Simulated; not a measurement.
# GaH4+ (triplet): correlated methods under varied settings at scale of all distances = 2.390, part 2 of 2

Gaussian basis; the settings change from run to run. Earlier steps stand in the parts before.

## Step 6: CCSD on ROHF/cc-pVDZ

The input, in.yaml:

```yaml
crystal:
  periodic: [false, false, false]
  atoms:
    - {symbol: Ga, position_ang: [0.000000, 0.000000, 0.000000]}
    - {symbol: H, position_ang: [1.559485, 1.587211, 3.235747]}
    - {symbol: H, position_ang: [-1.583410, -1.563285, 3.235775]}
    - {symbol: H, position_ang: [-1.563264, 1.559463, -3.247395]}
    - {symbol: H, position_ang: [1.587189, -1.583389, -3.224128]}
basis:
  gaussian: {orbitals: cc-pVDZ}
total_charge: 1
magnetization: {spin_polarized: false, initial_magnetization: 2}
correlation: {method: ccsd, electrons: valence}
```

Run with:

```
$ dft run in.yaml --threads 1 --pin off --events-out ev --progress --plain --max-ram 2393MiB
```

The program printed:

```text
Functional definition: HF
  name "HF"
  cite "Fock, Z. Phys. 61, 126 (1930) doi:10.1007/BF01340294"
  parent pbe
  exchange = exact_x
  correlation = 0
492 factors; integrals over basis functions are off by at most 4.8e-4 eV
mean field evaluation 1: about -52371.7762 eV, gradient 8.5e0 eV
mean field evaluation 2: about -52371.7781 eV, gradient 8.5e0 eV
mean field evaluation 4: about -52375.1078 eV, gradient 4.8e0 eV
mean field evaluation 8: about -52375.6258 eV, gradient 5.6e-1 eV
mean field evaluation 16: about -52375.6311 eV, gradient 2.6e-6 eV
mean field evaluation 32: about -52375.6225 eV, gradient 7.5e-1 eV
mean field evaluation 64: about -52375.2687 eV, gradient 6.0e-1 eV
mean field evaluation 96: about -52375.6311 eV, gradient 5.9e-4 eV
mean field evaluation 128: about -52375.2366 eV, gradient 1.1e0 eV
mean field evaluation 160: about -52369.7028 eV, gradient 7.6e-1 eV
mean field evaluation 192: about -52368.9497 eV, gradient 4.0e0 eV
mean field evaluation 224: about -52372.0279 eV, gradient 1.8e-1 eV
mean field -52375.63110802 eV, -1924.7689417419 hartree, gradient 2.6e-6 eV, S^2 2.000000; 6 other end points of the search recorded, 0 dependent functions left out
mean field evaluation 256: about -52375.6312 eV, gradient 3.0e-2 eV
mean field evaluation 288: about -52381.5585 eV, gradient 2.8e-2 eV
mean field evaluation 320: about -52375.6313 eV, gradient 9.0e-4 eV
mean field evaluation 352: about -52372.3133 eV, gradient 7.2e0 eV
mean field evaluation 384: about -52373.7180 eV, gradient 2.7e0 eV
determinant -52375.63110802 eV, -1924.7689417419 hartree, with singles and doubles -52381.60563439 eV, -1924.9885015362 hartree
determinant -52375.27639765 eV, -1924.7559063763 hartree, with singles and doubles -52381.60041161 eV, -1924.9883096028 hartree
determinant -52375.63110802 eV, -1924.7689417419 hartree, with singles and doubles -52382.96618426 eV, -1925.0385008219 hartree
determinant -52375.27639765 eV, -1924.7559063763 hartree, with singles and doubles -52382.96483845 eV, -1925.0384513642 hartree
determinant -52373.36130064 eV, -1924.6855278593 hartree, with singles and doubles -52381.88663622 eV, -1924.9988281630 hartree
determinant -52373.36130064 eV, -1924.6855278593 hartree, with singles and doubles -52382.97384840 eV, -1925.0387824737 hartree
unrestricted determinant -52381.55827728 eV, -1924.9867611945 hartree, S^2 3.0000
9 core orbitals not correlated: weight in the atoms' cores, before any rotation towards them, 1.000 or more for the frozen orbitals, at most 0.000 for the correlated occupied ones
reference -52375.63110802 eV, -1924.7689417419 hartree; 9, 7 occupied and 29, 31 virtual orbitals, 492 factors
second order -5.89374760 eV of doubles, -0.00009842 eV of singles
cycle   1  -3.19728297 eV  change    -1.2e0 eV  update   1.7e-1
cycle   2  -4.14337986 eV  change   -9.5e-1 eV  update   1.5e-1
cycle   3  -4.89966652 eV  change   -7.6e-1 eV  update   1.3e-1
cycle   4  -5.50240211 eV  change   -6.0e-1 eV  update   1.1e-1
cycle   5  -5.97452684 eV  change   -4.7e-1 eV  update   9.0e-2
cycle   6  -6.33694777 eV  change   -3.6e-1 eV  update   7.1e-2
cycle   7  -6.60995742 eV  change   -2.7e-1 eV  update   5.5e-2
cycle   8  -7.41896616 eV  change   -8.1e-1 eV  update   4.1e-2
cycle   9  -7.28482325 eV  change    1.3e-1 eV  update   5.3e-3
cycle  10  -7.31699967 eV  change   -3.2e-2 eV  update   3.3e-3
cycle  11  -7.33452066 eV  change   -1.8e-2 eV  update   1.2e-3
cycle  12  -7.33663626 eV  change   -2.1e-3 eV  update   1.5e-4
cycle  13  -7.33558156 eV  change    1.1e-3 eV  update   1.3e-4
cycle  14  -7.33451180 eV  change    1.1e-3 eV  update   5.1e-5
cycle  15  -7.33509368 eV  change   -5.8e-4 eV  update   4.2e-5
cycle  16  -7.33515064 eV  change   -5.7e-5 eV  update   9.1e-6
cycle  17  -7.33507126 eV  change    7.9e-5 eV  update   6.4e-6
cycle  18  -7.33507650 eV  change   -5.2e-6 eV  update   1.8e-6
cycle  19  -7.33507343 eV  change    3.1e-6 eV  update   1.3e-6
WARN: these amplitudes may be one of several solutions (largest doubles amplitude 1.00, level shift 12.55 eV)
Total energy: -52382.96618145 eV, -1925.0385007187 hartree
```

It took 35 s on 1 thread of Arm Neoverse N1, shared host.

From the report: correlation -7.3351 eV; T1 0.052; largest double amplitude 1.00. The report flags that the cluster equations may have other roots.

## Step 7: CCSDT(Q) on ROHF/def2-SVP

in.yaml: that of step 6 with these lines changed.

```diff
@@ -9,5 +9,6 @@
 basis:
-  gaussian: {orbitals: cc-pVDZ}
+  gaussian: {orbitals: def2-SVP}
 total_charge: 1
 magnetization: {spin_polarized: false, initial_magnetization: 2}
-correlation: {method: ccsd, electrons: valence}
+correlation: {method: ccsdt_q, electrons: outside_noble_gas}
+output: {forces: true}
```

The command is unchanged.

The program printed:

```text
Functional definition: HF
  name "HF"
  cite "Fock, Z. Phys. 61, 126 (1930) doi:10.1007/BF01340294"
  parent pbe
  exchange = exact_x
  correlation = 0
760 factors; integrals over basis functions are off by at most 1.1e-7 eV
mean field evaluation 1: about -52365.8169 eV, gradient 8.8e0 eV
mean field evaluation 2: about -52365.8195 eV, gradient 8.8e0 eV
mean field evaluation 4: about -52369.1559 eV, gradient 4.8e0 eV
mean field evaluation 8: about -52369.6897 eV, gradient 7.6e-1 eV
mean field evaluation 16: about -52369.6984 eV, gradient 1.2e-3 eV
mean field evaluation 32: about -52369.3140 eV, gradient 1.3e0 eV
mean field evaluation 64: about -52369.6984 eV, gradient 6.7e-6 eV
mean field evaluation 96: about -52369.6761 eV, gradient 1.4e0 eV
mean field evaluation 128: about -52369.6984 eV, gradient 3.9e-3 eV
mean field evaluation 160: about -52369.3319 eV, gradient 1.4e-2 eV
mean field evaluation 192: about -52368.9930 eV, gradient 6.7e0 eV
mean field evaluation 224: about -52363.3312 eV, gradient 7.4e-1 eV
mean field evaluation 256: about -52366.0748 eV, gradient 6.9e-1 eV
mean field -52369.69838184 eV, -1924.5509180759 hartree, gradient 2.1e-6 eV, S^2 2.000000; 6 other end points of the search recorded, 0 dependent functions left out
mean field evaluation 288: about -52369.6985 eV, gradient 3.3e-2 eV
mean field evaluation 320: about -52369.6985 eV, gradient 5.1e-4 eV
mean field evaluation 352: about -52369.6892 eV, gradient 2.9e-1 eV
mean field evaluation 384: about -52369.0455 eV, gradient 5.3e0 eV
mean field evaluation 416: about -52367.5840 eV, gradient 2.8e0 eV
determinant -52369.69838184 eV, -1924.5509180759 hartree, with singles and doubles -52375.25316409 eV, -1924.7550525586 hartree
determinant -52369.33194411 eV, -1924.5374517379 hartree, with singles and doubles -52375.25307686 eV, -1924.7550493528 hartree
determinant -52369.69838184 eV, -1924.5509180759 hartree, with singles and doubles -52376.61185972 eV, -1924.8049837023 hartree
determinant -52369.33194411 eV, -1924.5374517379 hartree, with singles and doubles -52376.61078582 eV, -1924.8049442371 hartree
mean field evaluation 448: about -52369.6984 eV, gradient 3.0e-6 eV
determinant -52367.56144446 eV, -1924.4723870759 hartree, with singles and doubles -52375.47424121 eV, -1924.7631769928 hartree
determinant -52367.56144446 eV, -1924.4723870759 hartree, with singles and doubles -52376.61867956 eV, -1924.8052343265 hartree
unrestricted determinant -52375.61823004 eV, -1924.7684684850 hartree, S^2 3.0000
14 core orbitals not correlated: weight in the atoms' cores, before any rotation towards them, 1.000 or more for the frozen orbitals, at most 0.000 for the correlated occupied ones
reference -52369.69838184 eV, -1924.5509180759 hartree; 4, 2 occupied and 34, 36 virtual orbitals, 760 factors
second order -5.50247116 eV of doubles, -0.00008540 eV of singles
cycle   1  -2.83606714 eV  change    -1.2e0 eV  update   1.7e-1
cycle   2  -3.74918017 eV  change   -9.1e-1 eV  update   1.5e-1
cycle   3  -4.49282672 eV  change   -7.4e-1 eV  update   1.3e-1
cycle   4  -5.09146466 eV  change   -6.0e-1 eV  update   1.1e-1
cycle   5  -5.56269319 eV  change   -4.7e-1 eV  update   9.0e-2
cycle   6  -5.92511086 eV  change   -3.6e-1 eV  update   7.1e-2
cycle   7  -6.19815145 eV  change   -2.7e-1 eV  update   5.5e-2
cycle   8  -7.00432705 eV  change   -8.1e-1 eV  update   4.1e-2
cycle   9  -6.85763867 eV  change    1.5e-1 eV  update   5.5e-3
cycle  10  -6.89591714 eV  change   -3.8e-2 eV  update   4.2e-3
cycle  11  -6.92060570 eV  change   -2.5e-2 eV  update   1.7e-3
cycle  12  -6.92550357 eV  change   -4.9e-3 eV  update   2.7e-4
cycle  13  -6.92260572 eV  change    2.9e-3 eV  update   2.9e-4
cycle  14  -6.92081774 eV  change    1.8e-3 eV  update   9.2e-5
cycle  15  -6.92134762 eV  change   -5.3e-4 eV  update   5.9e-5
cycle  16  -6.92174197 eV  change   -3.9e-4 eV  update   2.2e-5
cycle  17  -6.92153541 eV  change    2.1e-4 eV  update   1.6e-5
cycle  18  -6.92153656 eV  change   -1.2e-6 eV  update   4.2e-6
cycle  19  -6.92153911 eV  change   -2.6e-6 eV  update   2.3e-6
cycle  20  -6.92153738 eV  change    1.7e-6 eV  update   1.4e-6
cycle  21  -6.92153715 eV  change    2.3e-7 eV  update   8.9e-7
cycle  22  -6.92153831 eV  change   -1.2e-6 eV  update   5.6e-7
cycle  23  -6.92153695 eV  change    1.4e-6 eV  update   3.9e-7
cycle  24  -6.92153715 eV  change   -2.0e-7 eV  update   2.8e-7
cycle  25  -6.92153700 eV  change    1.5e-7 eV  update   1.4e-7
cycle  26  -6.92153740 eV  change   -4.1e-7 eV  update   9.9e-8
cycle  27  -6.92153813 eV  change   -7.3e-7 eV  update   7.0e-8
cycle  28  -6.92153818 eV  change   -5.0e-8 eV  update   2.3e-8
perturbative correction -0.00046860 eV, -0.0000172206 hartree
WARN: these amplitudes may be one of several solutions (largest doubles amplitude 1.00, level shift 12.54 eV)
the calculation of the forces begins
Total energy: -52376.62038862 eV, -1924.8052971332 hartree
Atom 0 at     0.000000     0.000000     0.000000 Å, force    -0.000002     0.000002     0.000653 eV/Å
Atom 1 at     1.559485     1.587211     3.235747 Å, force    -0.004082    -0.004162    -0.009509 eV/Å
Atom 2 at    -1.583410    -1.563285     3.235775 Å, force     0.004152     0.004092    -0.009509 eV/Å
Atom 3 at    -1.563264     1.559463    -3.247395 Å, force     0.005417    -0.005404     0.009223 eV/Å
Atom 4 at     1.587189    -1.583389    -3.224128 Å, force    -0.005485     0.005472     0.009142 eV/Å
Dipole moment:     0.000001    -0.000001    -0.000128 e Å
```

Wall time 2.2 min (1 thread of Arm Neoverse N1, shared host); peak memory 0.78 GiB.

From the report: correlation -6.9220 eV; T1 0.086; largest double amplitude 1.00. The report flags that the cluster equations may have other roots.

## Step 8: MP2 on ROHF/cc-pVDZ

in.yaml: that of step 7 with these lines changed.

```diff
@@ -9,6 +9,6 @@
 basis:
-  gaussian: {orbitals: def2-SVP}
+  gaussian: {orbitals: cc-pVDZ}
 total_charge: 1
 magnetization: {spin_polarized: false, initial_magnetization: 2}
-correlation: {method: ccsdt_q, electrons: outside_noble_gas}
-output: {forces: true}
+correlation: {method: mp2, electrons: outside_noble_gas}
+scf: {lower_state_search: off}
```

The command is unchanged.

The program printed:

```text
Functional definition: HF
  name "HF"
  cite "Fock, Z. Phys. 61, 126 (1930) doi:10.1007/BF01340294"
  parent pbe
  exchange = exact_x
  correlation = 0
these checks for a lower state are left out or cut short: stability, starts, cluster_reference, orbital_swaps, neighbouring_geometries, increment
492 factors; integrals over basis functions are off by at most 4.8e-4 eV
mean field evaluation 1: about -52371.7762 eV, gradient 8.5e0 eV
mean field evaluation 2: about -52371.7781 eV, gradient 8.5e0 eV
mean field evaluation 4: about -52375.1078 eV, gradient 4.8e0 eV
mean field evaluation 8: about -52375.6258 eV, gradient 5.6e-1 eV
mean field evaluation 16: about -52375.6311 eV, gradient 2.6e-6 eV
mean field -52375.63110802 eV, -1924.7689417419 hartree, gradient 2.6e-6 eV, S^2 2.000000; 0 other end points of the search recorded, 0 dependent functions left out
14 core orbitals not correlated: weight in the atoms' cores, before any rotation towards them, 1.000 or more for the frozen orbitals, at most 0.000 for the correlated occupied ones
reference -52375.63110802 eV, -1924.7689417419 hartree; 4, 2 occupied and 29, 31 virtual orbitals, 492 factors
second order -5.51190808 eV of doubles, -0.00009836 eV of singles
Total energy: -52381.14311446 eV, -1924.9715042424 hartree
Checks for a lower state left out: stability, starts, cluster_reference, orbital_swaps, neighbouring_geometries, increment
```

It took 0.54 s on 1 thread of Arm Neoverse N1, shared host.

## Step 9: All runs side by side

Where basis and cores are those of an earlier FCI/cc-pVDZ run (-52382.5560 eV), and the state is the same kind, the miss against it is given. † marks a result that the program doubts.

```
                                                        level         correlated  functions  energy (eV)  from FCI (meV)     time
                  CASCI(4,4)/cc-pVDZ (mean of several states)                            47  -52380.8008                    1.6 s
                                               CISD/def2-TZVP  outside noble gas         72  -52382.8633                    5.5 s
BCCD(T)/cc-pVDZ (beside a point charge, on r2SCAN orbitals) †            valence         47  -52381.3541                     28 s
                                        NEVPT2(2,8)/cc-pVDZ †            valence         47  -52378.9699                      8 s
                                       CCSD on ROHF/cc-pVDZ †            valence         47  -52382.9662                     35 s
                                  CCSDT(Q) on ROHF/def2-SVP †  outside noble gas         52  -52376.6204                  2.2 min
                                          MP2 on ROHF/cc-pVDZ  outside noble gas         47  -52381.1431          1412.9   0.54 s
```

## Step 10: Summary of results

This closing draws on all 2 parts.

```
quantity                                 value
    runs                                     7
quickest           MP2 on ROHF/cc-pVDZ, 0.54 s
 slowest  CCSDT(Q) on ROHF/def2-SVP †, 2.2 min
```

What this shows: Total energies in different bases, with other cores or another treatment of relativity can't be set against each other. CCSDT(Q) on ROHF/def2-SVP † took 242 times as long as MP2 on ROHF/cc-pVDZ; the jobs differ in more than the method.
